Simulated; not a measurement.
# ZrOs: response to strain

ZrOs is deformed so: equal xx and yy strain of +1 %. What stress and forces result, by LAPW, PAW and all-electron datasets made for the crystal?

Computed with an electronic-structure code (DFT LDA, scalar-relativistic, unless a step's input says otherwise).

**1. Starting point**

It takes space group Pm-3m (No. 221, cubic). The conventional cell has a = 3.263 Å, b = 3.263 Å, c = 3.263 Å, α = 90.00°, β = 90.00°, γ = 90.00°. Around Zr (site symmetry m-3m) lie 8 Os at 2.83 Å. Os (site symmetry m-3m) is surrounded by 8 Zr at 2.83 Å.

As a file:

```
Zr Os
1.0
     3.26300    0.00000    0.00000
     0.00000    3.26300    0.00000
     0.00000    0.00000    3.26300
Zr Os
1 1
Direct
  0.50000 0.50000 0.50000
  0.00000 0.00000 0.00000
```

Atoms are numbered in the order of the input: Zr1, Os2.

**2. After the deformation**

Space group Pm-3m before, P4/mmm after.

**3. LAPW, all electrons**

The input, input.yaml:

```yaml
crystal:
  lattice:
    - [3.29563, 0.0, 0.0]
    - [0.0, 3.29563, 0.0]
    - [0.0, 0.0, 3.263]
  atoms:
    - { symbol: Zr, position: [0.5, 0.5, 0.5] }
    - { symbol: Os, position: [0.0, 0.0, 0.0] }
kpoints:
  mp_grid: { grid: [13, 13, 13] }
  band_path:
    path:
      - [0.0, 0.0, 0.0]
      - [0.0, 0.5, 0.0]
      - [0.5, 0.5, 0.0]
      - [0.0, 0.0, 0.0]
      - [0.0, 0.0, 0.5]
      - [0.0, 0.5, 0.5]
      - [0.5, 0.5, 0.5]
      - [0.0, 0.0, 0.5]
      - [0.0, 0.5, 0.0]
    npoints: 5
scf:
  occupations: { method: fermi_dirac, width: 0.03 }
hamiltonian:
  xc: lda
  pseudopotentials: { kind: all_electron, lapw: { basis_error: 0.00025 } }
output:
  forces: true
  stress: true
  eigenvalues: true
```

On the command line:

```bash
$ dft run input.yaml --threads 1 --pin off --max-ram 3072MiB --backend cpu --events-out ev --progress --plain --runs-dir out
```

The program printed:

```text
LAPW: plane waves up to 8.360 Å⁻¹, error target 2.5e-4 eV per atom; small_component_spin mean_spin; Zr in spheres of 1.366 Å, 30 of its electrons in bands, Dirac shells []; Os in spheres of 1.478 Å, 40 of its electrons in bands, Dirac shells []
Engine: dft
Pseudopotentials: kind: all_electron
Pseudopotential: Zr, LAPW, valence charge 30, Koelling and Harmon's equation, gaussian nucleus
Pseudopotential: Os, LAPW, valence charge 40, Koelling and Harmon's equation, gaussian nucleus
Functional definition: SPW92
  exchange = slater_x
  correlation = pw_c
Crystal: 2 atoms, lattice volume = 35.440 Å³
Basis set: ecut = 266.29857529252644 eV, 365 PW (Γ), exchange–correlation at level 2
Bands: 42, of which v1, the nominal top of the filled ones, is band 35 counted from 1 (34 counted from 0)
Symmetry: 16 space group operations
Space group: P4/mmm (ITA 123), of the structure as read, at distance tolerance 3.3e-5 Å
k-points: 196 of 2197
Non-local potential: Zr, projectors of the file, none
Non-local potential: Os, projectors of the file, none
Initial density: superposition of atomic densities (chi_scale 0.1, normalization cell, long waves kept (reshape's long-wave potential 0.00 eV rms))
Initial wavefunctions: plane waves of lowest kinetic energy (no species holds an atomic orbital)
Functional: x = slater, c = lda
iter 1 solved again at ethr=5.79e-4 eV; its pass at ethr=1.00e-1 eV (dr2=4.05e-1 eV) is discarded
SCF iter   1: F=—  HF=-566982.206620 eV  |F-HF|=—  |Δ(HF+E_count)|=         —  Δρ=2.83e-2  dr2=4.05e-1  ethr=5.79e-4  ⟨swp⟩=2.4  Hψ=50316  notcnv=0
preconditioner: auto → Kerker (q_TF=auto, 3.056 Å⁻¹)  [metal: Δε(μ)=0.007 eV  Ē_g=15.210 eV  σ=0.030 eV  W_gap=0.06  n_scr=18 (ndim 8)  ℏωp=26.5 eV  f_vac=0.000  D(μ)=0.48/eV (n_scr^D=0)]
SCF iter   2: F=—  HF=-566981.968706 eV  |F-HF|=—  |Δ(HF+E_count)|=   2.38e-1  Δρ=1.94e-2  dr2=2.47e-1  ethr=5.79e-4  ⟨swp⟩=2.0  Hψ=26067  notcnv=0
SCF iter   3: F=—  HF=-566981.958326 eV  |F-HF|=—  |Δ(HF+E_count)|=   1.04e-2  Δρ=9.69e-3  dr2=2.74e-2  ethr=3.54e-4  ⟨swp⟩=2.0  Hψ=24852  notcnv=0
SCF iter   4: F=—  HF=-566981.917013 eV  |F-HF|=—  |Δ(HF+E_count)|=   4.13e-2  Δρ=9.37e-3  dr2=6.58e-2  ethr=3.92e-5  ⟨swp⟩=2.0  Hψ=26024  notcnv=0
SCF iter   5: F=—  HF=-566981.909697 eV  |F-HF|=—  |Δ(HF+E_count)|=         —  Δρ=2.62e-3  dr2=4.37e-3  ethr=3.92e-5  ⟨swp⟩=2.0  Hψ=23466  notcnv=0
the basis was enlarged: its passes take 2.1 MiB over the memory plan, 1 of 1 planned eigensolver slots
iter 6 solved again at ethr=4.56e-7 eV; its pass at ethr=6.25e-6 eV (dr2=3.20e-4 eV) is discarded
SCF iter   6: F=—  HF=-566981.909304 eV  |F-HF|=—  |Δ(HF+E_count)|=   3.93e-4  Δρ=9.73e-4  dr2=3.19e-4  ethr=4.56e-7  ⟨swp⟩=2.0  Hψ=41593  notcnv=0
SCF iter   7: F=—  HF=-566981.909245 eV  |F-HF|=—  |Δ(HF+E_count)|=   5.86e-5  Δρ=5.87e-4  dr2=1.62e-4  ethr=4.56e-7  ⟨swp⟩=2.0  Hψ=24716  notcnv=0
SCF iter   8: F=—  HF=-566981.909233 eV  |F-HF|=—  |Δ(HF+E_count)|=   1.22e-5  Δρ=2.53e-4  dr2=3.32e-5  ethr=2.32e-7  ⟨swp⟩=2.0  Hψ=24716  notcnv=0
SCF iter   9: F=—  HF=-566981.909230 eV  |F-HF|=—  |Δ(HF+E_count)|=   3.10e-6  Δρ=3.92e-5  dr2=7.37e-7  ethr=4.74e-8  ⟨swp⟩=2.0  Hψ=24716  notcnv=0
SCF iter  10: F=-566981.909230 eV  HF=-566981.909230 eV  |F-HF|=2.07e-8  |Δ(HF+E_count)|=   6.29e-8  Δρ=9.38e-6  dr2=3.32e-8  ethr=1.05e-9  ⟨swp⟩=2.0  Hψ=24716  notcnv=0
SCF 1 converged in 10 iterations: F = -566981.909230 eV  dr2 = 3.32e-8
NSCF: frozen V_eff on 41 k-points
SCF converged after 10 iterations
Free energy (F): -566981.909230 eV
Harris-Foulkes:  -566981.909230 eV  (|F-HF|=2.07e-8)
Internal energy: -566981.907092 eV  (E = F + TS)
E sigma→0 (E₀):  -566981.908161 eV
Entropy (-TS):   -0.002138 eV (-1.069 meV/atom)
Fermi energy:    22.912221 eV
--- Per-component energies (eV) ---
  E_band       = -6799.559085
  E_kinetic    = 629872.311547
  E_xc         = -11994.204639
  E_electrostatic = -1184860.014000  (all electrons and nuclei)
  E_smearing   = -0.002138  (= −TS)
  E_closure    = 0.000000  (closes the sum)
  E_atoms      = -566960.348418  (free atoms, spherical and without spin; not in F)
  Σ components = -566981.909230   (vs F -566981.909230, Δ=0.00e0)
  Basis errors (estimates in eV, not in F): energy 5.7e-5 per atom: plane waves 4.9e-5 (2.6e-5 summed), levels above the bands 2.8e-120, relativity 6.4e-9, radial functions 8.0e-6, core shells 5.7e-8; eigenvalues (radial functions only) 7.9e-7; not estimated: angular momenta, meshes, grids; target (lapw.basis_error) 2.5e-4; muffin-tin radii Zr 1.366 Å, Os 1.478 Å
--- Forces (eV/Å), atoms counted from 1 ---
  atom   1  Zr    -0.00000000     0.00000000     0.00000000
  atom   2  Os    -0.00000000     0.00000000     0.00000000
  max |Σ_I F_I| component: 2.43e-29 eV/Å
--- Stress (GPa, compression-positive) ---
      -11.973553      -0.000000       0.000000
       -0.000000     -11.973553      -0.000000
        0.000000      -0.000000      -9.996035
  P = ⅓ Tr σ = -11.3144 GPa (-113.144 kbar)
--- Band table (eV; the first three rows and the last of 196) ---
  k-point 0: bands = ["-374.4631", "-288.0573", "-288.0569", "-288.0569", "-243.6961", "-243.6927", "-243.6213", "-243.6179", "-243.6179", "-145.8789", "-145.8788", "-145.8694", "-145.8694", "-145.8688", "-63.0069", "-25.7359", "-23.6902", "-23.6902", "-23.6873", "-23.6456", "-23.6456", "-23.6450", "-23.5913", "-22.3645", "-22.3645", "-22.3524", "-3.6520", "-3.6520", "-3.6368", "15.0370", "17.8584", "17.8784", "21.3125", "21.4066", "21.4066", "24.9168", "25.0598", "27.9834", "27.9834", "28.0019", "30.7541", "30.7541"]
  k-point 1: bands = ["-374.4631", "-288.0573", "-288.0569", "-288.0569", "-243.6961", "-243.6927", "-243.6213", "-243.6179", "-243.6179", "-145.8789", "-145.8788", "-145.8694", "-145.8694", "-145.8688", "-63.0068", "-25.7348", "-23.6902", "-23.6902", "-23.6874", "-23.6456", "-23.6456", "-23.6450", "-23.5913", "-22.3640", "-22.3640", "-22.3553", "-3.6679", "-3.6510", "-3.6510", "15.1664", "17.9184", "17.9817", "21.3532", "21.3877", "21.3877", "24.8957", "24.9792", "27.4387", "27.4387", "27.9023", "30.5808", "31.4336"]
  k-point 2: bands = ["-374.4631", "-288.0573", "-288.0569", "-288.0569", "-243.6961", "-243.6927", "-243.6213", "-243.6179", "-243.6179", "-145.8789", "-145.8788", "-145.8694", "-145.8694", "-145.8688", "-63.0064", "-25.7315", "-23.6902", "-23.6902", "-23.6876", "-23.6455", "-23.6455", "-23.6450", "-23.5913", "-22.3633", "-22.3626", "-22.3626", "-3.7534", "-3.6483", "-3.6483", "15.5427", "18.0957", "18.2712", "21.3409", "21.3409", "21.4710", "24.4438", "25.1379", "26.4630", "26.4630", "27.6257", "29.6144", "32.8131"]
  k-point 195: bands = ["-374.4631", "-288.0573", "-288.0569", "-288.0569", "-243.6961", "-243.6927", "-243.6213", "-243.6179", "-243.6179", "-145.8789", "-145.8788", "-145.8694", "-145.8694", "-145.8688", "-63.0009", "-25.6272", "-23.6913", "-23.6913", "-23.6886", "-23.6450", "-23.6450", "-23.6445", "-23.5906", "-22.4192", "-22.4191", "-22.4165", "-4.0379", "-4.0109", "-4.0095", "19.9035", "20.0517", "20.0745", "20.8362", "20.8366", "20.8931", "23.4808", "23.5498", "26.9060", "27.8787", "27.9548", "32.7659", "33.4865"]
```

It took 89 s on 1 thread of Arm Neoverse V2, shared host; peak memory 0.95 GiB.

This run gives: pressure -11.31 GPa; no gap.

**4. PAW on the default files**

The input, input.yaml:

```yaml
crystal:
  lattice:
    - [3.29563, 0.0, 0.0]
    - [0.0, 3.29563, 0.0]
    - [0.0, 0.0, 3.263]
  atoms:
    - { symbol: Zr, position: [0.5, 0.5, 0.5] }
    - { symbol: Os, position: [0.0, 0.0, 0.0] }
kpoints:
  mp_grid: { grid: [13, 13, 13] }
scf:
  occupations: { method: fermi_dirac, width: 0.03 }
hamiltonian:
  xc: lda
  pseudopotentials: { kind: paw }
output:
  forces: true
  stress: true
  eigenvalues: true
  efg: { contact_densities: true }
```

On the command line:

```bash
$ dft run input.yaml --threads 1 --pin off --max-ram 3072MiB --backend cpu --events-out ev --progress --plain --runs-dir out
```

The program printed:

```text
Zr, Os: output.efg is read without spin–orbit coupling, which moves field gradients at and beside such atoms by some per cent and up to a factor of two; PAW files take it under magnetization.noncollinear and magnetization.spin_orbit
Engine: dft
Pseudopotentials: kind: paw
Pseudopotential: Zr, paw, valence charge 12, recommended cutoff 420 eV (normal)
Pseudopotential: Os, paw, valence charge 16, recommended cutoff 420 eV (normal)
Functional definition: SPW92
  exchange = slater_x
  correlation = pw_c
Crystal: 2 atoms, lattice volume = 35.440 Å³
Basis set: ecut = 420 eV, 723 PW (Γ)
Bands: 18, of which v1, the nominal top of the filled ones, is band 14 counted from 1 (13 counted from 0)
Symmetry: 16 space group operations
Space group: P4/mmm (ITA 123), of the structure as read, at distance tolerance 3.3e-5 Å
k-points: 196 of 2197
Non-local potential: Zr, projectors of the file, l = 0: 3, l = 1: 2, l = 2: 2, l = 3: 2
Non-local potential: Os, projectors of the file, l = 0: 3, l = 1: 2, l = 2: 2, l = 3: 1
PAW form: soft (Blöchl's): semilocal exchange-correlation on the pseudo side does not see the compensation charge
PAW frozen core: Zr, regenerated for the run's functional, and the local potential with it (the file was generated under x = pbe(κ = 0.804, μ = 0.2195149727645171), c = pbe(β = 0.06672455060314922))
PAW frozen core: Os, regenerated for the run's functional, and the local potential with it (the file was generated under x = pbe(κ = 0.804, μ = 0.2195149727645171), c = pbe(β = 0.06672455060314922))
PAW one-centre angular grid: Zr, 590 points (default); XC on 64 Gauss nodes
PAW one-centre angular grid: Os, 590 points (default); XC on 64 Gauss nodes
Initial density: superposition of atomic densities (neutral atoms: chi_scale 0, normalization atom), corrected by the library's trained network
Initial wavefunctions: pseudopotential atomic-orbital guess
Functional: x = slater, c = lda
SCF iter   1: F=—  HF=-15196.958304 eV  |F-HF|=—  |Δ(HF+E_count)|=         —  Δρ=7.97e-3  dr2=2.37e-2  ethr=1.77e-3  ⟨swp⟩=4.3  Hψ=14469  notcnv=0
preconditioner: auto → none  [metal: Δε(μ)=0.008 eV  Ē_g=5.091 eV  σ=0.030 eV  W_gap=0.07  n_scr=6 (ndim 8)  ℏωp=21.6 eV  f_vac=0.000  D(μ)=0.82/eV (n_scr^D=6)  sad-step TF]
SCF iter   2: F=—  HF=-15196.957108 eV  |F-HF|=—  |Δ(HF+E_count)|=   1.20e-3  Δρ=4.92e-3  dr2=1.12e-2  ethr=8.46e-5  ⟨swp⟩=1.0  Hψ=5101  notcnv=0
SCF iter   3: F=—  HF=-15196.955591 eV  |F-HF|=—  |Δ(HF+E_count)|=   1.52e-3  Δρ=5.17e-4  dr2=7.95e-5  ethr=4.00e-5  ⟨swp⟩=1.8  Hψ=3704  notcnv=0
SCF iter   4: F=—  HF=-15196.955585 eV  |F-HF|=—  |Δ(HF+E_count)|=   5.68e-6  Δρ=1.12e-4  dr2=3.84e-6  ethr=2.84e-7  ⟨swp⟩=2.0  Hψ=4491  notcnv=0
iter 5 did not close the SCF: its close was put off for the readings that it lacked (scf_convergence_deferred on its scf_iter line)
SCF iter   5: F=-15196.955584 eV  HF=-15196.955584 eV  |F-HF|=4.93e-9  |Δ(HF+E_count)|=   1.22e-6  Δρ=1.39e-5  dr2=3.29e-8  ethr=1.37e-8  ⟨swp⟩=2.3  Hψ=5563  notcnv=0
SCF iter   6: F=-15196.955584 eV  HF=-15196.955584 eV  |F-HF|=3.43e-9  |Δ(HF+E_count)|=   1.63e-9  Δρ=3.06e-6  dr2=4.62e-9  ethr=1.17e-10  ⟨swp⟩=2.1  Hψ=12222  notcnv=0
SCF 1 converged in 6 iterations: F = -15196.955584 eV  dr2 = 4.62e-9
SCF converged after 6 iterations
Free energy (F): -15196.955584 eV
Harris-Foulkes:  -15196.955584 eV  (|F-HF|=3.43e-9)
Internal energy: -15196.953445 eV  (E = F + TS)
E sigma→0 (E₀):  -15196.954514 eV
Entropy (-TS):   -0.002139 eV (-1.070 meV/atom)
Fermi energy:    19.095936 eV
--- Per-component energies (eV) ---
  E_band       = -202.793408
  E_kinetic    = 897.725691
  E_local      = -1581.997018  (includes V_loc(G=0)·N_el)
  E_nonlocal   = 87.855178
  E_hartree    = 583.869672
  E_xc         = -426.124817
  E_vxc        = -475.226310  (∫ρ·V_xc dr)
  E_paw        = -11596.391852  (= ΣΔE_a)
  E_vpaw       = -298.889028  (= ΣTr[D̂ρ^β])
  E_aug_tail   = -0.000068  (compensation charges beyond the density's cutoff)
  E_ewald      = -3162.623365
  E_core_change = 0.733135  (= ΣΔE_core)
  E_smearing   = -0.002139  (= −TS)
  E_closure    = 0.000000  (closes the sum)
  Σ components = -15196.955584   (vs F -15196.955584, Δ=0.00e0)
--- Forces (eV/Å), atoms counted from 1 ---
  atom   1  Zr     0.00000000    -0.00000000    -0.00000000
  atom   2  Os     0.00000000     0.00000000     0.00000000
  max |Σ_I F_I| component: 3.16e-29 eV/Å
--- Stress (GPa, compression-positive) ---
      -11.996625      -0.000000       0.000000
       -0.000000     -11.996625      -0.000000
        0.000000      -0.000000     -10.016909
  P = ⅓ Tr σ = -11.3367 GPa (-113.367 kbar)
--- PAW observables at the nuclei: V_zz in 10²¹ V/m², potentials from the cell's mean, atoms counted from 1 ---
  atom   1  Zr V_zz =    +0.127124   η = 0.0000   by run symmetry: allowed
            electrostatic potential = -5936.093839 V   contact ρ = 488388.813160 e/Å³
  atom   2  Os V_zz =    -2.091294   η = 0.0000   by run symmetry: allowed
            electrostatic potential = -15461.120080 V   contact ρ = 10272532.520224 e/Å³
--- Band table (eV; the first three rows and the last of 196) ---
  k-point 0: bands = ["-66.8277", "-29.5593", "-26.1833", "-26.1833", "-26.1708", "-7.4736", "-7.4736", "-7.4583", "11.2187", "14.0421", "14.0622", "17.4980", "17.5923", "17.5923", "21.1000", "21.2429", "24.1656", "24.1656"]
  k-point 1: bands = ["-66.8275", "-29.5581", "-26.1828", "-26.1828", "-26.1737", "-7.4895", "-7.4726", "-7.4726", "11.3482", "14.1021", "14.1655", "17.5387", "17.5734", "17.5734", "21.0789", "21.1624", "23.6213", "23.6213"]
  k-point 2: bands = ["-66.8272", "-29.5548", "-26.1818", "-26.1815", "-26.1815", "-7.5749", "-7.4699", "-7.4699", "11.7247", "14.2795", "14.4550", "17.5266", "17.5266", "17.6565", "20.6274", "21.3210", "22.6462", "22.6462"]
  k-point 195: bands = ["-66.8217", "-29.4495", "-26.2387", "-26.2386", "-26.2354", "-7.8590", "-7.8320", "-7.8306", "16.0884", "16.2366", "16.2593", "17.0201", "17.0206", "17.0771", "19.6639", "19.7330", "23.0879", "24.0602"]
```

Wall time 6.3 s (1 thread of Arm Neoverse V2, shared host); peak memory 0.45 GiB.

Read from it: pressure -11.34 GPa; no gap; Vzz Zr1 0.13 (η = 0.00), Os2 -2.09 (η = 0.00) (10²¹ V/m²).

(Continued in part 2 of 2.)
